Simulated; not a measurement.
**Te: response to strain**

Aim: deform Te (zz strain of -1 %) and compute stress, forces and field gradients with LAPW, PAW and all-electron datasets made for the crystal.

Program: an electronic-structure code. Level of theory: DFT PBE, scalar-relativistic. These are calculated values, not measurements.

### Step 1. The system as given

It takes space group P3_121 (No. 152, trigonal). The conventional cell has a = 4.458 Å, b = 4.458 Å, c = 5.925 Å, α = 90.00°, β = 90.00°, γ = 120.00°. Around Te (site symmetry 2) lie 2 Te at 2.79 Å.

Coordinates:

```xyz
3
Lattice="4.4580 0.0000 0.0000 -2.2290 3.8607 0.0000 0.0000 0.0000 5.9250" Properties=species:S:1:pos:R:3 pbc="T T T"
Te    3.3212    0.0000    1.9750
Te   -1.6606    2.8763    3.9500
Te    0.5684    0.9845    0.0000
```

Atoms are numbered in the order of the input: Te1, Te2, Te3.

### Step 2. After the deformation

Space group P3_121 before, P3_121 after.

### Step 3. Full-potential LAPW

File input.yaml:

```yaml
crystal:
  lattice:
    - [4.4579994587, 0.0, 0.0]
    - [-2.2289997294, 3.8607407813, 0.0]
    - [0.0, 0.0, 5.86575]
  atoms:
    - { symbol: Te, position: [0.745, 0.0, 0.3333333333] }
    - { symbol: Te, position: [0.0, 0.745, 0.6666666667] }
    - { symbol: Te, position: [0.255, 0.255, 0.0] }
kpoints:
  mp_grid: { grid: [9, 9, 6] }
  band_path:
    path:
      - [0.0, 0.0, 0.0]
      - [0.5, 0.0, 0.0]
      - [0.3333333333, 0.3333333333, 0.0]
      - [0.0, 0.0, 0.0]
      - [0.0, 0.0, 0.5]
      - [0.5, 0.0, 0.5]
      - [0.3333333333, 0.3333333333, 0.5]
      - [0.0, 0.0, 0.5]
      - [0.5, 0.0, 0.5]
    npoints: 5
scf:
  occupations: { method: fermi_dirac, width: 0.08 }
hamiltonian:
  xc: pbe
  pseudopotentials: { kind: all_electron, lapw: { basis_error: 0.0005 } }
output:
  forces: true
  stress: true
  eigenvalues: true
```

Run with:

```bash
$ dft run input.yaml --threads 1 --pin off --max-ram 4096MiB --backend cpu --events-out ev --progress --plain --runs-dir out
```

Output:

```text
LAPW: plane waves up to 8.504 Å⁻¹, error target 5.0e-4 eV per atom; small_component_spin mean_spin; Te in spheres of 1.387 Å, 24 of its electrons in bands, Dirac shells []
Engine: dft
Pseudopotentials: kind: all_electron
Pseudopotential: Te, LAPW, valence charge 24, Koelling and Harmon's equation, gaussian nucleus
Functional definition: PBE
  parameter kappa = 0.804
  parameter beta = 0.06672455060314922
  exchange = pbe_x(kappa = kappa, mu = beta*pi^2/3)
  correlation = pbe_c(beta = beta)
Crystal: 3 atoms, lattice volume = 100.956 Å³
Basis set: ecut = 275.5445699087896 eV, 1011 PW (Γ), exchange–correlation at level 2
Bands: 44, of which v1, the nominal top of the filled ones, is band 36 counted from 1 (35 counted from 0)
Symmetry: 6 space group operations
Space group: P3121 (ITA 152), of the structure as read, at distance tolerance 4.7e-5 Å
k-points: 62 of 486 (time reversal used)
Non-local potential: Te, projectors of the file, none
Initial density: superposition of atomic densities (chi_scale 0.1, normalization cell)
Initial wavefunctions: plane waves of lowest kinetic energy (no species holds an atomic orbital)
Functional: x = pbe(κ = 0.804, μ = 0.2195149727645171), c = pbe(β = 0.06672455060314922)
iter 1 solved again at ethr=1.82e-4 eV; its pass at ethr=1.00e-1 eV (dr2=1.31e-1 eV) is discarded
SCF iter   1: F=—  HF=-554653.012133 eV  |F-HF|=—  |Δ(HF+E_count)|=         —  Δρ=1.31e-2  dr2=1.31e-1  ethr=1.82e-4  ⟨swp⟩=3.0  Hψ=17970  notcnv=0
preconditioner: auto → Resta (q_TF=auto, 2.579 Å⁻¹)  ε∞=3.2  [insulator: Δε(μ)=0.288 eV  Ē_g=10.465 eV  σ=0.080 eV  W_gap=0.66  n_scr=22 (ndim 8)  ℏωp=15.7 eV  f_vac=0.071  D(μ)=0.05/eV (n_scr^D=0)  ε∞_Penn≈3.2]
SCF iter   2: F=—  HF=-554652.994470 eV  |F-HF|=—  |Δ(HF+E_count)|=   1.77e-2  Δρ=7.64e-3  dr2=4.68e-2  ethr=1.82e-4  ⟨swp⟩=2.0  Hψ=7958  notcnv=0
iter 3 solved again at ethr=3.63e-6 eV; its pass at ethr=6.50e-5 eV (dr2=2.61e-3 eV) is discarded
SCF iter   3: F=—  HF=-554652.995979 eV  |F-HF|=—  |Δ(HF+E_count)|=   1.51e-3  Δρ=1.65e-3  dr2=2.61e-3  ethr=3.63e-6  ⟨swp⟩=2.0  Hψ=13513  notcnv=0
SCF iter   4: F=—  HF=-554652.997139 eV  |F-HF|=—  |Δ(HF+E_count)|=         —  Δρ=4.98e-4  dr2=3.29e-4  ethr=3.62e-6  ⟨swp⟩=2.0  Hψ=7971  notcnv=0
the basis was enlarged: its passes take 774.0 KiB over the memory plan, 1 of 1 planned eigensolver slots
SCF iter   5: F=—  HF=-554652.997387 eV  |F-HF|=—  |Δ(HF+E_count)|=   2.48e-4  Δρ=1.09e-4  dr2=2.01e-5  ethr=4.57e-7  ⟨swp⟩=3.0  Hψ=8374  notcnv=0
SCF iter   6: F=—  HF=-554652.997400 eV  |F-HF|=—  |Δ(HF+E_count)|=   1.33e-5  Δρ=4.40e-5  dr2=2.84e-6  ethr=2.79e-8  ⟨swp⟩=3.0  Hψ=8336  notcnv=0
SCF iter   7: F=—  HF=-554652.997406 eV  |F-HF|=—  |Δ(HF+E_count)|=   5.43e-6  Δρ=8.70e-6  dr2=1.30e-7  ethr=3.94e-9  ⟨swp⟩=3.0  Hψ=8516  notcnv=0
SCF iter   8: F=-554652.997406 eV  HF=-554652.997406 eV  |F-HF|=8.15e-10  |Δ(HF+E_count)|=   1.86e-7  Δρ=1.87e-6  dr2=4.30e-9  ethr=1.81e-10  ⟨swp⟩=3.0  Hψ=8522  notcnv=0
SCF 1 converged in 8 iterations: F = -554652.997406 eV  dr2 = 4.30e-9
NSCF: frozen V_eff on 41 k-points
SCF converged after 8 iterations
Free energy (F): -554652.997406 eV
Harris-Foulkes:  -554652.997406 eV  (|F-HF|=8.15e-10)
Internal energy: -554652.995705 eV  (E = F + TS)
E sigma→0 (E₀):  -554652.996555 eV
Entropy (-TS):   -0.001700 eV (-0.567 meV/atom)
Fermi energy:    11.075806 eV
--- Per-component energies (eV) ---
  E_band       = -3372.836648
  E_kinetic    = 585772.294018
  E_xc         = -14373.662564
  E_electrostatic = -1126051.627160  (all electrons and nuclei)
  E_smearing   = -0.001700  (= −TS)
  E_closure    = 0.000000  (closes the sum)
  E_atoms      = -554643.707363  (free atoms, spherical and without spin; not in F)
  Σ components = -554652.997406   (vs F -554652.997406, Δ=0.00e0)
  Basis errors (estimates in eV, not in F): energy 2.5e-4 per atom: plane waves 2.3e-4 (1.3e-4 summed), levels above the bands 1.1e-36, relativity 2.1e-8, radial functions 1.9e-5, core shells 6.6e-9; eigenvalues (radial functions only) 2.5e-7; not estimated: angular momenta, meshes, grids; target (lapw.basis_error) 5.0e-4; muffin-tin radii Te 1.387 Å
--- Forces (eV/Å), atoms counted from 1 ---
  atom   1  Te    -0.70771444    -0.00000000     0.00000000
  atom   2  Te     0.35385722    -0.61289868    -0.00000000
  atom   3  Te     0.35385722     0.61289868    -0.00000000
  max |Σ_I F_I| component: 1.11e-16 eV/Å
--- Stress (GPa, compression-positive) ---
        3.359853       0.000000      -0.000000
       -0.000000       3.359853      -0.000000
       -0.000000      -0.000000       5.036792
  P = ⅓ Tr σ = 3.9188 GPa (39.188 kbar)
--- Band table (eV; the first three rows and the last of 62) ---
  k-point 0: bands = ["-148.9698", "-148.9694", "-148.9694", "-99.0881", "-99.0881", "-99.0839", "-99.0467", "-99.0441", "-99.0441", "-98.8950", "-98.8950", "-98.8949", "-26.5126", "-26.5126", "-26.4469", "-26.4361", "-26.4361", "-26.3479", "-26.3079", "-26.3029", "-26.3029", "-26.2680", "-26.2673", "-26.2673", "-26.2576", "-26.2179", "-26.2179", "-2.9351", "0.5429", "0.5429", "7.6905", "7.9859", "7.9859", "9.1922", "9.1922", "10.2383", "12.0314", "12.0314", "12.6500", "15.8277", "15.8277", "16.7363", "17.3731", "17.3731"]
  k-point 1: bands = ["-148.9698", "-148.9695", "-148.9693", "-99.0888", "-99.0872", "-99.0841", "-99.0465", "-99.0446", "-99.0437", "-98.8950", "-98.8950", "-98.8949", "-26.5268", "-26.4948", "-26.4482", "-26.4435", "-26.4262", "-26.3566", "-26.3076", "-26.3066", "-26.2983", "-26.2692", "-26.2679", "-26.2662", "-26.2523", "-26.2194", "-26.2182", "-2.8300", "-0.4393", "1.5633", "7.5073", "7.7575", "8.2624", "9.2346", "9.2872", "10.1810", "11.8605", "11.8871", "12.4017", "15.6126", "16.3848", "16.6930", "17.1870", "17.2329"]
  k-point 2: bands = ["-148.9697", "-148.9696", "-148.9693", "-99.0893", "-99.0863", "-99.0846", "-99.0462", "-99.0452", "-99.0434", "-98.8950", "-98.8949", "-98.8949", "-26.5359", "-26.4766", "-26.4527", "-26.4483", "-26.4134", "-26.3757", "-26.3086", "-26.3081", "-26.2942", "-26.2713", "-26.2673", "-26.2659", "-26.2415", "-26.2235", "-26.2189", "-2.5169", "-1.3023", "2.4499", "6.9555", "7.9363", "8.3019", "9.4275", "9.4432", "10.0076", "11.6206", "11.6514", "11.9475", "15.1603", "16.2808", "16.6961", "17.5209", "18.1535"]
  k-point 61: bands = ["-148.9697", "-148.9697", "-148.9693", "-99.0894", "-99.0854", "-99.0854", "-99.0457", "-99.0457", "-99.0433", "-98.8950", "-98.8949", "-98.8949", "-26.5379", "-26.4592", "-26.4592", "-26.4467", "-26.3948", "-26.3948", "-26.3100", "-26.3100", "-26.2912", "-26.2763", "-26.2644", "-26.2644", "-26.2425", "-26.2425", "-26.2054", "-1.1639", "-1.1639", "1.0505", "5.5629", "5.8726", "5.8726", "9.7319", "10.8936", "10.8936", "11.1244", "12.5751", "12.5751", "16.6941", "17.4777", "17.4777", "17.8509", "18.4285"]
```

Run time: 2.2 min. Hardware: 1 thread of Arm Neoverse V1, shared host; peak memory 0.52 GiB.

In short: pressure 3.92 GPa; gap 0.21 eV, indirect from L–H to H; largest force 0.708 eV/Å.

### Step 4. PAW on the default files

File input.yaml:

```yaml
crystal:
  lattice:
    - [4.4579994587, 0.0, 0.0]
    - [-2.2289997294, 3.8607407813, 0.0]
    - [0.0, 0.0, 5.86575]
  atoms:
    - { symbol: Te, position: [0.745, 0.0, 0.3333333333] }
    - { symbol: Te, position: [0.0, 0.745, 0.6666666667] }
    - { symbol: Te, position: [0.255, 0.255, 0.0] }
kpoints:
  mp_grid: { grid: [9, 9, 6] }
scf:
  occupations: { method: fermi_dirac, width: 0.08 }
hamiltonian:
  xc: pbe
  pseudopotentials: { kind: paw }
output:
  forces: true
  stress: true
  eigenvalues: true
  efg: { contact_densities: true }
  write_density: true
  write_potential: true
  elf: true
  volumetric_format: npy
```

Run with:

```bash
$ dft run input.yaml --threads 1 --pin off --max-ram 4096MiB --backend cpu --events-out ev --progress --plain --runs-dir out
```

Output:

```text
Te: output.efg is read without spin–orbit coupling, which moves field gradients at and beside such atoms by some per cent and up to a factor of two; PAW files take it under magnetization.noncollinear and magnetization.spin_orbit
[... 1 set-up line as earlier in the session ...]
Pseudopotentials: kind: paw
Pseudopotential: Te, paw, valence charge 16, recommended cutoff 420 eV (normal)
[... 5 set-up lines as earlier in the session ...]
Crystal: 3 atoms, lattice volume = 100.956 Å³
Basis set: ecut = 420 eV, 1969 PW (Γ), exchange–correlation on 60×60×80 points (8 copies of the dense FFT grid, shifted against one another)
Bands: 29, of which v1, the nominal top of the filled ones, is band 24 counted from 1 (23 counted from 0)
[... 2 set-up lines as earlier in the session ...]
k-points: 62 of 486 (time reversal used)
Non-local potential: Te, projectors of the file, l = 0: 2, l = 1: 2, l = 2: 2, l = 3: 2
PAW form: soft (Blöchl's): semilocal exchange-correlation on the pseudo side does not see the compensation charge
PAW one-centre angular grid: Te, 590 points (default); XC on 64 Gauss nodes
Initial density: superposition of atomic densities (neutral atoms: chi_scale 0, normalization atom), corrected by the library's trained network
Initial wavefunctions: pseudopotential atomic-orbital guess
[... 1 set-up line as earlier in the session ...]
SCF iter   1: F=—  HF=-20939.766401 eV  |F-HF|=—  |Δ(HF+E_count)|=         —  Δρ=1.13e-3  dr2=8.09e-4  ethr=1.77e-3  ⟨swp⟩=7.4  Hψ=8372  notcnv=0
preconditioner: auto → Resta (q_TF=auto, 2.410 Å⁻¹)  ε∞=4.2  [insulator: Δε(μ)=0.226 eV  Ē_g=8.831 eV  σ=0.080 eV  W_gap=0.54  n_scr=22 (ndim 8)  ℏωp=15.7 eV  f_vac=0.027  D(μ)=0.06/eV (n_scr^D=0)  ε∞_Penn≈4.2]
SCF iter   2: F=—  HF=-20939.765835 eV  |F-HF|=—  |Δ(HF+E_count)|=   5.66e-4  Δρ=7.14e-4  dr2=3.44e-4  ethr=1.68e-6  ⟨swp⟩=2.9  Hψ=4001  notcnv=0
SCF iter   3: F=—  HF=-20939.766149 eV  |F-HF|=—  |Δ(HF+E_count)|=   3.14e-4  Δρ=3.71e-4  dr2=9.98e-5  ethr=7.17e-7  ⟨swp⟩=2.9  Hψ=3229  notcnv=0
SCF iter   4: F=—  HF=-20939.766326 eV  |F-HF|=—  |Δ(HF+E_count)|=   1.77e-4  Δρ=6.40e-5  dr2=3.84e-6  ethr=2.08e-7  ⟨swp⟩=2.0  Hψ=2370  notcnv=0
SCF iter   5: F=—  HF=-20939.766328 eV  |F-HF|=—  |Δ(HF+E_count)|=   2.30e-6  Δρ=2.93e-5  dr2=7.68e-7  ethr=8.00e-9  ⟨swp⟩=3.0  Hψ=3427  notcnv=0
SCF iter   6: F=-20939.766328 eV  HF=-20939.766328 eV  |F-HF|=7.81e-9  |Δ(HF+E_count)|=   6.84e-8  Δρ=6.26e-6  dr2=4.97e-8  ethr=2.08e-10  ⟨swp⟩=9.0  Hψ=13468  notcnv=0
SCF 1 converged in 6 iterations: F = -20939.766328 eV  dr2 = 4.97e-8
SCF converged after 6 iterations
Free energy (F): -20939.766328 eV
Harris-Foulkes:  -20939.766328 eV  (|F-HF|=7.81e-9)
Internal energy: -20939.764602 eV  (E = F + TS)
E sigma→0 (E₀):  -20939.765465 eV
Entropy (-TS):   -0.001727 eV (-0.576 meV/atom)
Fermi energy:    9.053479 eV
--- Per-component energies (eV) ---
  E_band       = -793.932273
  E_kinetic    = 541.994013
  E_local      = -3859.791831  (includes V_loc(G=0)·N_el)
  E_nonlocal   = -930.957046
  E_hartree    = 2452.843406
  E_xc         = -373.052686
  E_vxc        = -312.493637  (∫ρ·V_xc dr)
  E_paw        = -13986.116646  (= ΣΔE_a)
  E_vpaw       = -1138.371240  (= ΣTr[D̂ρ^β])
  E_aug_tail   = -0.000579  (compensation charges beyond the density's cutoff)
  E_ewald      = -4784.683232
  E_smearing   = -0.001727  (= −TS)
  E_closure    = 0.000000  (closes the sum)
  Σ components = -20939.766328   (vs F -20939.766328, Δ=0.00e0)
--- Forces (eV/Å), atoms counted from 1 ---
  atom   1  Te    -0.71167039    -0.00000000     0.00000000
  atom   2  Te     0.35583519    -0.61632463    -0.00000000
  atom   3  Te     0.35583519     0.61632463    -0.00000000
  max |Σ_I F_I| component: 5.55e-17 eV/Å
--- Stress (GPa, compression-positive) ---
        3.349674       0.000000      -0.000000
       -0.000000       3.349674      -0.000000
       -0.000000      -0.000000       5.034776
  P = ⅓ Tr σ = 3.9114 GPa (39.114 kbar)
--- PAW observables at the nuclei: V_zz in 10²¹ V/m², potentials from the cell's mean, atoms counted from 1 ---
  atom   1  Te V_zz =   -59.156065   η = 0.3606   by run symmetry: allowed
            electrostatic potential = -8647.311094 V   contact ρ = 1468779.113684 e/Å³
  atom   2  Te V_zz =   -59.156065   η = 0.3606   by run symmetry: allowed
            electrostatic potential = -8647.311094 V   contact ρ = 1468779.113684 e/Å³
  atom   3  Te V_zz =   -59.156065   η = 0.3606   by run symmetry: allowed
            electrostatic potential = -8647.311094 V   contact ρ = 1468779.113684 e/Å³
--- Band table (eV; the first three rows and the last of 62) ---
  k-point 0: bands = ["-28.5489", "-28.5489", "-28.4831", "-28.4727", "-28.4727", "-28.3849", "-28.3256", "-28.3197", "-28.3197", "-28.2796", "-28.2794", "-28.2794", "-28.2644", "-28.2254", "-28.2254", "-4.9594", "-1.4816", "-1.4816", "5.6655", "5.9597", "5.9597", "7.1736", "7.1736", "8.2208", "10.0058", "10.0058", "10.6224", "13.8056", "13.8056"]
  k-point 1: bands = ["-28.5635", "-28.5308", "-28.4845", "-28.4801", "-28.4626", "-28.3925", "-28.3255", "-28.3234", "-28.3154", "-28.2811", "-28.2794", "-28.2782", "-28.2600", "-28.2275", "-28.2251", "-4.8544", "-2.4639", "-0.4609", "5.4805", "5.7325", "6.2369", "7.2156", "7.2690", "8.1635", "9.8354", "9.8614", "10.3746", "13.5906", "14.3623"]
  k-point 2: bands = ["-28.5729", "-28.5126", "-28.4890", "-28.4849", "-28.4491", "-28.4107", "-28.3258", "-28.3255", "-28.3117", "-28.2830", "-28.2789", "-28.2779", "-28.2502", "-28.2322", "-28.2254", "-4.5413", "-3.3269", "0.4261", "4.9281", "5.9114", "6.2769", "7.4095", "7.4241", "7.9898", "9.5959", "9.6258", "9.9209", "13.1383", "14.2596"]
  k-point 61: bands = ["-28.5750", "-28.4956", "-28.4956", "-28.4835", "-28.4302", "-28.4302", "-28.3272", "-28.3272", "-28.3088", "-28.2877", "-28.2762", "-28.2762", "-28.2509", "-28.2509", "-28.2116", "-3.1888", "-3.1888", "-0.9725", "3.5374", "3.8494", "3.8494", "7.7109", "8.8735", "8.8735", "9.0992", "10.5484", "10.5484", "14.6731", "15.4561"]
```

Run time: 25 s. Hardware: 1 thread of Arm Neoverse V1, shared host; peak memory 0.42 GiB.

Read from it: pressure 3.91 GPa; largest force 0.712 eV/Å; Vzz Te1 -59.2 (η = 0.36) (10²¹ V/m²).

Density in a lattice plane of the grid's cell (edges 4.46 and 5.87 Å, at 0.000 of the third edge), which holds Te.

Ten even steps from ' ' (0.02 e/Å³) to '@' (15.23 e/Å³):
```
                                    
                                    
                                    
                                    
                                    
                                    
                                    
                                    
                                    
                                    
                        ......      
                      ..--++++--..  
                      ::**@@@@++::  
                      ::**@@@@++..  
                        ::====::    
                                    
                                    
                                    
                                    
                                    
```
Columns run along the first of these edges and rows up along the second, over one cell in 18 and 20 even steps from the bottom left corner. Atoms in the plane (fractional): Te at (0.74, 0.33).

ELF in the same plane.

Ten even steps from '0' (0.01) to '9' (0.71):
```
666678874100002356
777777653100001356
888887532000001356
888887532000001356
777777753100001356
656678975200012356
556679985200122456
666789973112344566
777899852246666778
877887423577766678
765543225777544567
664211137875200245
553100148873000035
653100137874000035
764321126876311356
876664224777665667
877888632467766778
777899953235666777
666789984111234566
556678985200012456
```
Columns run along the first of these edges and rows up along the second, over one cell in 18 and 20 even steps from the bottom left corner. Atoms in the plane (fractional): Te at (0.74, 0.33).

Both are smooth fields of the valence electrons: close to the nuclei they are not physical.

Maxima of ELF outside the ion cores: 0.77 beside Te, off the lines to its neighbours, 1.3 Å from Te; 0.65 on the Te–Te line, 1.4 Å from Te.

(Continued in part 2 of 2.)
